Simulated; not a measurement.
**In2SbAs: a As vacancy**

Aim: put a As vacancy into a supercell of In2SbAs (R3m host), relax it, and see where its spin, its levels and any extra charge sit.

Computed with an electronic-structure code (DFT PBE, scalar-relativistic, plane waves, PAW, unless a step's input says otherwise).

## Step 1: Starting point

Symmetry: R3m, No. 160, trigonal system. The conventional cell has a = 4.540 Å, b = 4.540 Å, c = 22.204 Å, α = 90.00°, β = 90.00°, γ = 120.00°. In (site symmetry 3m) has 1 As at 2.67 Å and 3 Sb at 2.82 Å in its first shell of neighbours. Around In (site symmetry 3m) lie 3 As at 2.74 Å and 1 Sb at 2.88 Å. Around Sb (site symmetry 3m) lie 4 In at 2.82 to 2.88 Å. As (site symmetry 3m) is surrounded by 4 In at 2.67 to 2.74 Å.

As a file:

```
In Sb As
1.0
     4.53967    7.86293    0.00000
     0.00000   -2.62098  -14.80274
   -13.61900    7.86293    0.00000
In Sb As
32 16 16
Cartesian
  -9.0793 10.4839 -7.5104
  -11.3492 6.5524 -7.5104
  -6.8095 6.5524 -7.5104
  -9.0793 7.8629 -0.1091
  -4.5397 10.4839 -7.5104
  -6.8095 11.7944 -0.1091
  -4.5397 2.6210 -7.5104
  -6.8095 3.9315 -0.1091
  -2.2698 6.5524 -7.5104
  -4.5397 7.8629 -0.1091
  2.2698 6.5524 -7.5104
  0.0000 7.8629 -0.1091
  0.0000 2.6210 -7.5104
  -2.2698 3.9315 -0.1091
  2.2698 3.9315 -0.1091
  0.0000 0.0000 -0.1091
  -9.0793 13.1049 -3.5926
  -11.3492 9.1734 -3.5926
  -6.8095 9.1734 -3.5926
  -9.0793 7.8629 -10.9940
  -9.0793 5.2420 -3.5926
  -6.8095 11.7944 -10.9940
  -4.5397 5.2420 -3.5926
  -6.8095 3.9315 -10.9940
  -2.2698 9.1734 -3.5926
  -4.5397 7.8629 -10.9940
  -2.2698 1.3105 -3.5926
  0.0000 7.8629 -10.9940
  0.0000 5.2420 -3.5926
  -2.2698 3.9315 -10.9940
  2.2698 3.9315 -10.9940
  0.0000 0.0000 -10.9940
  -9.0793 13.1049 -6.4693
  -11.3492 9.1734 -6.4693
  -6.8095 9.1734 -6.4693
  -9.0793 7.8629 -13.8707
  -9.0793 5.2420 -6.4693
  -6.8095 11.7944 -13.8707
  -4.5397 5.2420 -6.4693
  -6.8095 3.9315 -13.8707
  -2.2698 9.1734 -6.4693
  -4.5397 7.8629 -13.8707
  -2.2698 1.3105 -6.4693
  0.0000 7.8629 -13.8707
  0.0000 5.2420 -6.4693
  -2.2698 3.9315 -13.8707
  2.2698 3.9315 -13.8707
  0.0000 0.0000 -13.8707
  -9.0793 10.4839 -10.1827
  -11.3492 6.5524 -10.1827
  -6.8095 6.5524 -10.1827
  -9.0793 7.8629 -2.7814
  -4.5397 10.4839 -10.1828
  -6.8095 11.7944 -2.7814
  -4.5397 2.6210 -10.1827
  -6.8095 3.9315 -2.7814
  -2.2698 6.5524 -10.1827
  -4.5397 7.8629 -2.7814
  2.2698 6.5524 -10.1827
  0.0000 7.8629 -2.7814
  0.0000 2.6210 -10.1827
  -2.2698 3.9315 -2.7814
  2.2698 3.9315 -2.7814
  0.0000 0.0000 -2.7814
```

The runs take a perfect supercell of 64 atoms; the defect goes to fractional position (0.672, 0.688, 0.891).

## Step 2: The perfect supercell

File input.yaml:

```yaml
crystal:
  lattice:
    - [4.539666, 7.862931, 0.0]
    - [0.0, -2.620977, -14.802741]
    - [-13.618998, 7.862932, 0.0]
  atoms:
    - { symbol: In, position: [0.626842, 0.507368, 0.875614] }
    - { symbol: In, position: [0.126842, 0.507367, 0.875614] }
    - { symbol: In, position: [0.376842, 0.507367, 0.625614] }
    - { symbol: In, position: [0.251842, 0.007368, 0.750614] }
    - { symbol: In, position: [0.876842, 0.507367, 0.625614] }
    - { symbol: In, position: [0.751842, 0.007368, 0.750614] }
    - { symbol: In, position: [0.126842, 0.507367, 0.375614] }
    - { symbol: In, position: [0.001842, 0.007368, 0.500614] }
    - { symbol: In, position: [0.626842, 0.507367, 0.375614] }
    - { symbol: In, position: [0.501842, 0.007368, 0.500614] }
    - { symbol: In, position: [0.876842, 0.507367, 0.125614] }
    - { symbol: In, position: [0.751842, 0.007368, 0.250614] }
    - { symbol: In, position: [0.376842, 0.507367, 0.125614] }
    - { symbol: In, position: [0.251842, 0.007368, 0.250614] }
    - { symbol: In, position: [0.501842, 0.007368, 0.000614] }
    - { symbol: In, position: [0.001842, 0.007368, 0.000614] }
    - { symbol: In, position: [0.810675, 0.242701, 0.936892] }
    - { symbol: In, position: [0.310675, 0.242701, 0.936892] }
    - { symbol: In, position: [0.560675, 0.242701, 0.686892] }
    - { symbol: In, position: [0.435675, 0.7427, 0.811892] }
    - { symbol: In, position: [0.060675, 0.242701, 0.686892] }
    - { symbol: In, position: [0.935675, 0.7427, 0.811892] }
    - { symbol: In, position: [0.310675, 0.242701, 0.436892] }
    - { symbol: In, position: [0.185675, 0.7427, 0.561892] }
    - { symbol: In, position: [0.810675, 0.242701, 0.436892] }
    - { symbol: In, position: [0.685675, 0.7427, 0.561892] }
    - { symbol: In, position: [0.060675, 0.242701, 0.186892] }
    - { symbol: In, position: [0.935675, 0.7427, 0.311892] }
    - { symbol: In, position: [0.560675, 0.242701, 0.186892] }
    - { symbol: In, position: [0.435675, 0.7427, 0.311892] }
    - { symbol: In, position: [0.685675, 0.7427, 0.061892] }
    - { symbol: In, position: [0.185675, 0.7427, 0.061892] }
    - { symbol: Sb, position: [0.859259, 0.437036, 0.953086] }
    - { symbol: Sb, position: [0.359259, 0.437035, 0.953086] }
    - { symbol: Sb, position: [0.609259, 0.437035, 0.703086] }
    - { symbol: Sb, position: [0.484259, 0.937036, 0.828086] }
    - { symbol: Sb, position: [0.109259, 0.437035, 0.703086] }
    - { symbol: Sb, position: [0.984259, 0.937036, 0.828086] }
    - { symbol: Sb, position: [0.359259, 0.437035, 0.453086] }
    - { symbol: Sb, position: [0.234259, 0.937036, 0.578086] }
    - { symbol: Sb, position: [0.859259, 0.437035, 0.453086] }
    - { symbol: Sb, position: [0.734259, 0.937036, 0.578086] }
    - { symbol: Sb, position: [0.109259, 0.437035, 0.203086] }
    - { symbol: Sb, position: [0.984259, 0.937036, 0.328086] }
    - { symbol: Sb, position: [0.609259, 0.437035, 0.203086] }
    - { symbol: Sb, position: [0.484259, 0.937035, 0.328086] }
    - { symbol: Sb, position: [0.734259, 0.937036, 0.078086] }
    - { symbol: Sb, position: [0.234259, 0.937036, 0.078086] }
    - { symbol: As, position: [0.671974, 0.687896, 0.890658] }
    - { symbol: As, position: [0.171974, 0.687896, 0.890658] }
    - { symbol: As, position: [0.421974, 0.687896, 0.640658] }
    - { symbol: As, position: [0.296974, 0.187896, 0.765658] }
    - { symbol: As, position: [0.921974, 0.687897, 0.640658] }
    - { symbol: As, position: [0.796974, 0.187896, 0.765658] }
    - { symbol: As, position: [0.171974, 0.687896, 0.390658] }
    - { symbol: As, position: [0.046974, 0.187896, 0.515658] }
    - { symbol: As, position: [0.671974, 0.687896, 0.390658] }
    - { symbol: As, position: [0.546974, 0.187896, 0.515658] }
    - { symbol: As, position: [0.921974, 0.687896, 0.140658] }
    - { symbol: As, position: [0.796974, 0.187896, 0.265658] }
    - { symbol: As, position: [0.421974, 0.687896, 0.140658] }
    - { symbol: As, position: [0.296974, 0.187896, 0.265658] }
    - { symbol: As, position: [0.546974, 0.187896, 0.015658] }
    - { symbol: As, position: [0.046974, 0.187896, 0.015658] }
basis:
  ecutwfc: 420
  fft_grid_basis: typed
kpoints:
  mp_grid: { grid: [2, 1, 1] }
hamiltonian:
  xc: pbe
  pseudopotentials: { kind: paw }
scf:
  occupations: { method: gaussian, width: 0.05 }
output:
  forces: true
  stress: false
  eigenvalues: true
  bader: false
  write_density: true
  volumetric_format: npy
```

Command:

```
$ dft run input.yaml --threads 8 --pin off --max-ram 16384MiB --backend cpu --events-out ev --progress --plain --runs-dir out
```

Log, shortened:

```text
Warning: the atoms were moved onto the symmetric positions of the space group found under crystal.symmetry.tolerance 1.0e-5 (fractional; no operation is sought that the atoms, as they stand in a round, miss by more than twice it, and no atom is moved by as much as it), and the run uses [...]
Warning: RAYON_NUM_THREADS=8 ignored (pool sized by the plan → 8); use --threads N
[...]
Pseudopotentials: kind: paw
Pseudopotential: In, paw, valence charge 13, recommended cutoff 420 eV (normal), In.paw
Pseudopotential: Sb, paw, valence charge 15, recommended cutoff 420 eV (normal), Sb.paw
Pseudopotential: As, paw, valence charge 15, recommended cutoff 420 eV (normal), As.paw
Functional definition: PBE
[...]
Crystal: 64 atoms, lattice volume = 2113.540 Å³
[...]
SCF iter   8: F=-360590.404266 eV  HF=-360590.404266 eV  |F-HF|=1.86e-9  |Δ(HF+E_count)|=   2.02e-7  Δρ=7.81e-7  dr2=1.10e-8  ethr=1.12e-11  ⟨swp⟩=11.5  Hψ=5500  notcnv=0
[...]
SCF converged after 8 iterations
Free energy (F): -360590.404266 eV
[...]
E sigma→0 (E₀):  -360590.390166 eV
Entropy (-TS):   -0.028201 eV (-0.441 meV/atom)
Fermi energy:    6.857324 eV
[...]
--- Forces (eV/Å), atoms counted from 1 ---
  atom   1  In     0.02880435    -0.00666540    -0.10482795
  atom   2  In     0.02880435    -0.00666540    -0.10482795
  atom   3  In     0.02880435    -0.00666540    -0.10482795
  atom   4  In     0.02880435    -0.00666540    -0.10482795
  atom   5  In     0.02880435    -0.00666540    -0.10482795
  atom   6  In     0.02880435    -0.00666540    -0.10482795
  atom   7  In     0.02880435    -0.00666540    -0.10482795
  atom   8  In     0.02880435    -0.00666540    -0.10482795
[...]
--- Band table (eV) ---
[...]
```

Run time: 18 s. Hardware: 8 threads of Intel Xeon Platinum 8488C (Sapphire Rapids), shared host; peak memory 9.8 GiB.

## Step 3: Relaxing the defect cell

Atoms within 3.2 Å of the site are nudged at random by about 0.03 Å, and the nearest get small starting moments, so that symmetry and spin can break.

Edit input.yaml of step 2 so:

```diff
@@ -6,3 +6,3 @@
   atoms:
-    - { symbol: In, position: [0.626842, 0.507368, 0.875614] }
+    - { symbol: In, position: [0.6295311583, 0.5089051656, 0.8777455993], spin: 0.5 }
     - { symbol: In, position: [0.126842, 0.507367, 0.875614] }
@@ -25,5 +25,5 @@
     - { symbol: In, position: [0.560675, 0.242701, 0.686892] }
-    - { symbol: In, position: [0.435675, 0.7427, 0.811892] }
+    - { symbol: In, position: [0.4327432361, 0.7449803179, 0.8130736979], spin: 0.5 }
     - { symbol: In, position: [0.060675, 0.242701, 0.686892] }
-    - { symbol: In, position: [0.935675, 0.7427, 0.811892] }
+    - { symbol: In, position: [0.9354342291, 0.7420936575, 0.8108484327], spin: 0.5 }
     - { symbol: In, position: [0.310675, 0.242701, 0.436892] }
@@ -36,3 +36,3 @@
     - { symbol: In, position: [0.435675, 0.7427, 0.311892] }
-    - { symbol: In, position: [0.685675, 0.7427, 0.061892] }
+    - { symbol: In, position: [0.6805926334, 0.7438196078, 0.0621614876], spin: 0.5 }
     - { symbol: In, position: [0.185675, 0.7427, 0.061892] }
@@ -54,3 +54,2 @@
     - { symbol: Sb, position: [0.234259, 0.937036, 0.078086] }
-    - { symbol: As, position: [0.671974, 0.687896, 0.890658] }
     - { symbol: As, position: [0.171974, 0.687896, 0.890658] }
@@ -70,2 +69,4 @@
     - { symbol: As, position: [0.046974, 0.187896, 0.015658] }
+magnetization:
+  spin_polarized: true
 basis:
@@ -83,5 +84,10 @@
   stress: false
-  eigenvalues: true
+  eigenvalues: false
   bader: false
-  write_density: true
+  write_density: false
   volumetric_format: npy
+  populations: true
+relax:
+  adjacent_minimum: "off"
+  max_steps: 30
+  f_tol: 0.05
```

Command:

```
$ dft run input.yaml --threads 8 --pin off --max-ram 16384MiB --backend cpu --events-out ev --progress --plain --runs-dir out
```

Log:

```text
settings of this run that can trade accuracy for cost: output.eigenvalues: false. Do not mix this run's numbers with those of runs without the same settings; the input reference describes each key
Warning: RAYON_NUM_THREADS=8 ignored (pool sized by the plan → 8); use --threads N
Engine: dft, x86_64-unknown-linux-gnu
[... 5 set-up lines as earlier in the session ...]
  parameter kappa = 0.804
  parameter beta = 0.06672455060314922
  exchange = pbe_x(kappa = kappa, mu = beta*pi^2/3)
  correlation = pbe_c(beta = beta)
Crystal: 63 atoms, lattice volume = 2113.540 Å³
Basis set: ecut = 420 eV, 41379 PW (Γ), exchange–correlation on 128×216×216 points (8 copies of the dense FFT grid, shifted against one another)
Bands: 530, of which v1, the nominal top of the filled ones, is band 441 counted from 1 (440 counted from 0)
Symmetry: 1 space group operations
Space group: P1 (ITA 1), of the structure as read, at distance tolerance 1.3e-4 Å
Magnetic group: BNS 1.1 (UNI 1), of the structure as read, at distance tolerance 1.3e-4 Å
k-points: 2
Non-local potential: In, projectors of the file, l = 0: 2, l = 1: 2, l = 2: 2, l = 3: 2
Non-local potential: Sb, projectors of the file, l = 0: 2, l = 1: 2, l = 2: 2, l = 3: 2
Non-local potential: As, projectors of the file, l = 0: 2, l = 1: 2, l = 2: 3, l = 3: 1
PAW form: soft (Blöchl's): semilocal exchange-correlation on the pseudo side does not see the compensation charge
PAW one-centre angular grid: In, 590 points (default); XC on 64 Gauss nodes
PAW one-centre angular grid: Sb, 590 points (default); XC on 64 Gauss nodes
PAW one-centre angular grid: As, 590 points (default); XC on 64 Gauss nodes
Initial density: superposition of atomic densities (chi_scale 0.1, normalization cell)
Starting moments: Σ|m| = 2 μB on 4 of 63 sites
Initial wavefunctions: pseudopotential atomic-orbital guess
Functional: x = pbe(κ = 0.804, μ = 0.2195149727645171), c = pbe(β = 0.06672455060314922)
iter 1 solved again at ethr=2.73e-3 eV; its pass at ethr=3.10e-3 eV (dr2=2.41e1 eV) is discarded
SCF iter   1: F=—  HF=-355737.081963 eV  |F-HF|=—  |Δ(HF+E_count)|=         —  Δρ=1.41e-2 (↑1.41e-2 ↓1.34e-2)  dr2=2.40e1  dr2_m=5.64e-1  M=0.383 μB ∫|m|=0.422 μB  β_m=0.30  ethr=2.73e-3  ⟨swp⟩=1.5  Hψ=10771  notcnv=0
preconditioner: auto → Kerker (q_TF=auto, 2.358 Å⁻¹)  [metal: Δε(μ)=0.017 eV  Ē_g=12.899 eV  σ=0.050 eV  W_gap=0.19  n_scr=462 (ndim 8)  ℏωp=19.3 eV  f_vac=0.031  D(μ)=12.33/eV (n_scr^D=40)]
spin=Collinear: Kerker preconditioning applied to the charge; magnetization (m = ρ↑ − ρ↓) channel mixes plain (no charge-response kernel on spin).
SCF iter   2: F=—  HF=-355734.492310 eV  |F-HF|=—  |Δ(HF+E_count)|=    2.59e0  Δρ=1.08e-2 (↑1.08e-2 ↓1.05e-2)  dr2=1.42e1  dr2_m=2.83e-1  M=0.296 μB ∫|m|=0.338 μB  β_m=0.30  ethr=2.73e-3  ⟨swp⟩=1.5  Hψ=2125  notcnv=0
SCF iter   3: F=—  HF=-355731.955627 eV  |F-HF|=—  |Δ(HF+E_count)|=    2.54e0  Δρ=4.38e-3 (↑3.71e-3 ↓4.38e-3)  dr2=1.04e0  dr2_m=1.43e-1  M=0.262 μB ∫|m|=0.319 μB  β_m=0.30  ethr=1.61e-3  ⟨swp⟩=5.0  Hψ=3980  notcnv=0
SCF iter   4: F=—  HF=-355731.740257 eV  |F-HF|=—  |Δ(HF+E_count)|=   2.15e-1  Δρ=2.37e-3 (↑2.37e-3 ↓2.34e-3)  dr2=3.26e-1  dr2_m=7.14e-2  M=0.284 μB ∫|m|=0.331 μB  β_m=0.30  ethr=1.18e-4  ⟨swp⟩=2.0  Hψ=4222  notcnv=0  defer=338
SCF iter   5: F=—  HF=-355731.816617 eV  |F-HF|=—  |Δ(HF+E_count)|=   7.64e-2  Δρ=1.90e-3 (↑1.90e-3 ↓1.67e-3)  dr2=1.31e-1  dr2_m=3.58e-2  M=0.307 μB ∫|m|=0.348 μB  β_m=0.30  ethr=3.70e-5  ⟨swp⟩=2.5  Hψ=2482  notcnv=0  defer=338
SCF iter   6: F=—  HF=-355731.891964 eV  |F-HF|=—  |Δ(HF+E_count)|=   7.53e-2  Δρ=1.07e-3 (↑1.05e-3 ↓1.07e-3)  dr2=2.95e-2  dr2_m=1.79e-2  M=0.304 μB ∫|m|=0.345 μB  β_m=0.30  ethr=1.49e-5  ⟨swp⟩=2.0  Hψ=3552  notcnv=0  defer=338
Mixer restart at iter 6: flushing history
[... 148 lines left out ...]
    - { symbol: Sb, position: [0.23327290255112745, 0.9347281676741592, 0.578526275737036] }
    - { symbol: Sb, position: [0.858354007875761, 0.4329160627962036, 0.4537943227509764] }
    - { symbol: Sb, position: [0.733876670520746, 0.9352577457289083, 0.5783706869756849] }
    - { symbol: Sb, position: [0.10894424820173856, 0.4343450560076169, 0.20063874720269625] }
    - { symbol: Sb, position: [0.9856166503801471, 0.9347201661008707, 0.3283215489299204] }
    - { symbol: Sb, position: [0.6097987446645561, 0.43655066071677756, 0.20313476576493594] }
    - { symbol: Sb, position: [0.4831469639980815, 0.9373801742527077, 0.3299792424061111] }
    - { symbol: Sb, position: [0.7348217582881159, 0.9333525487549433, 0.07470066918023517] }
    - { symbol: Sb, position: [0.23201341782318716, 0.9378583369778543, 0.07688198898647287] }
    - { symbol: As, position: [0.17070832750022044, 0.6834215688540425, 0.8913335899723426] }
    - { symbol: As, position: [0.4207250498074036, 0.6851429399389574, 0.6387785417709447] }
    - { symbol: As, position: [0.2977223979487146, 0.1861528935371298, 0.7670036263576843] }
    - { symbol: As, position: [0.9201438607698829, 0.6845536191944661, 0.6398181449557163] }
    - { symbol: As, position: [0.7965439615315321, 0.18801582457459146, 0.7661962639648195] }
    - { symbol: As, position: [0.1711159015592109, 0.6870118385067376, 0.39013221816859683] }
    - { symbol: As, position: [0.046091015724453316, 0.18676693870906635, 0.5163230406100291] }
    - { symbol: As, position: [0.6712018427482973, 0.6869789911395395, 0.3910639235010284] }
    - { symbol: As, position: [0.5468977362642435, 0.1915115918129431, 0.519362319352603] }
    - { symbol: As, position: [0.9276691258134503, 0.6849900140359867, 0.14220350303803336] }
    - { symbol: As, position: [0.7957795128701165, 0.18486753090454164, 0.2640396127088179] }
    - { symbol: As, position: [0.4189828203374502, 0.6871156028109309, 0.14187239306476382] }
    - { symbol: As, position: [0.29597899563560187, 0.18700463103429443, 0.2652801140882452] }
    - { symbol: As, position: [0.5458129733997725, 0.18763981314743114, 0.01484429128525232] }
    - { symbol: As, position: [0.045430166366875774, 0.19292862640331823, 0.012068745021124306] }
--- Löwdin populations: 63 sites ---
  site symbol       q [e]    m [muB]
     0     In     13.1220    -0.0000
     1     In     12.9803    -0.0000
     2     In     12.9750    -0.0000
     3     In     12.9540     0.0000
     4     In     12.9727    -0.0000
     5     In     12.9627     0.0000
     6     In     12.9583    -0.0000
     7     In     12.9601    -0.0000
     8     In     12.9641    -0.0000
     9     In     12.9571    -0.0000
    10     In     12.9752    -0.0000
    11     In     12.9605    -0.0000
    12     In     12.9741    -0.0000
    13     In     12.9620    -0.0000
    14     In     12.9636    -0.0000
    15     In     12.9653    -0.0000
    16     In     12.8031    -0.0000
    17     In     12.8011    -0.0000
    18     In     12.7935    -0.0000
    19     In     12.8724    -0.0000
    20     In     12.8022    -0.0000
    21     In     12.8765    -0.0000
    22     In     12.7998    -0.0000
    23     In     12.7881    -0.0000
    24     In     12.7974    -0.0000
    25     In     12.7957     0.0000
    26     In     12.8013    -0.0000
    27     In     12.7917     0.0000
    28     In     12.8015    -0.0000
    29     In     12.7912    -0.0000
    30     In     12.8163    -0.0000
    31     In     12.7945     0.0000
    32     Sb     14.9400     0.0000
    33     Sb     14.9441     0.0000
    34     Sb     14.9269     0.0000
    35     Sb     14.9370    -0.0000
    36     Sb     14.9346     0.0000
    37     Sb     14.9388    -0.0000
    38     Sb     14.9306     0.0000
    39     Sb     14.9442    -0.0000
    40     Sb     14.9284     0.0000
    41     Sb     14.9429    -0.0000
    42     Sb     14.9237     0.0000
    43     Sb     14.9417    -0.0000
    44     Sb     14.9418     0.0000
    45     Sb     14.9361     0.0000
    46     Sb     14.9295     0.0000
    47     Sb     14.9402    -0.0000
    48     As     15.2082     0.0000
    49     As     15.2254    -0.0000
    50     As     15.2263    -0.0000
    51     As     15.2220    -0.0000
    52     As     15.2221    -0.0000
    53     As     15.2303    -0.0000
    54     As     15.2282     0.0000
    55     As     15.2272     0.0000
    56     As     15.2198     0.0000
    57     As     15.2229    -0.0000
    58     As     15.2204     0.0000
    59     As     15.2178    -0.0000
    60     As     15.2275     0.0000
    61     As     15.2212     0.0000
    62     As     15.2131     0.0000
  spilling = 0.001310 (of n_electrons = 881.000000)
settings of this run that can trade accuracy for cost: output.eigenvalues: false. Do not mix this run's numbers with those of runs without the same settings; the input reference describes each key
```

Wall time 4.8 min (8 threads of Intel Xeon Platinum 8488C (Sapphire Rapids), shared host); peak memory 11 GiB.

| step | energy from step 1 (eV) | largest force component (eV/Å) |
| --- | --- | --- |
| 1 | 0.000 | 0.373 |
| 2 | -0.165 | 0.387 |
| 3 | -0.314 | 0.417 |
| 4 | -0.414 | 0.272 |
| 5 | -0.470 | 0.160 |
| 6 | -0.501 | 0.099 |
| 7 | -0.512 | 0.052 |
| 8 | -0.514 | 0.046 |

(Continued in part 2 of 2.)
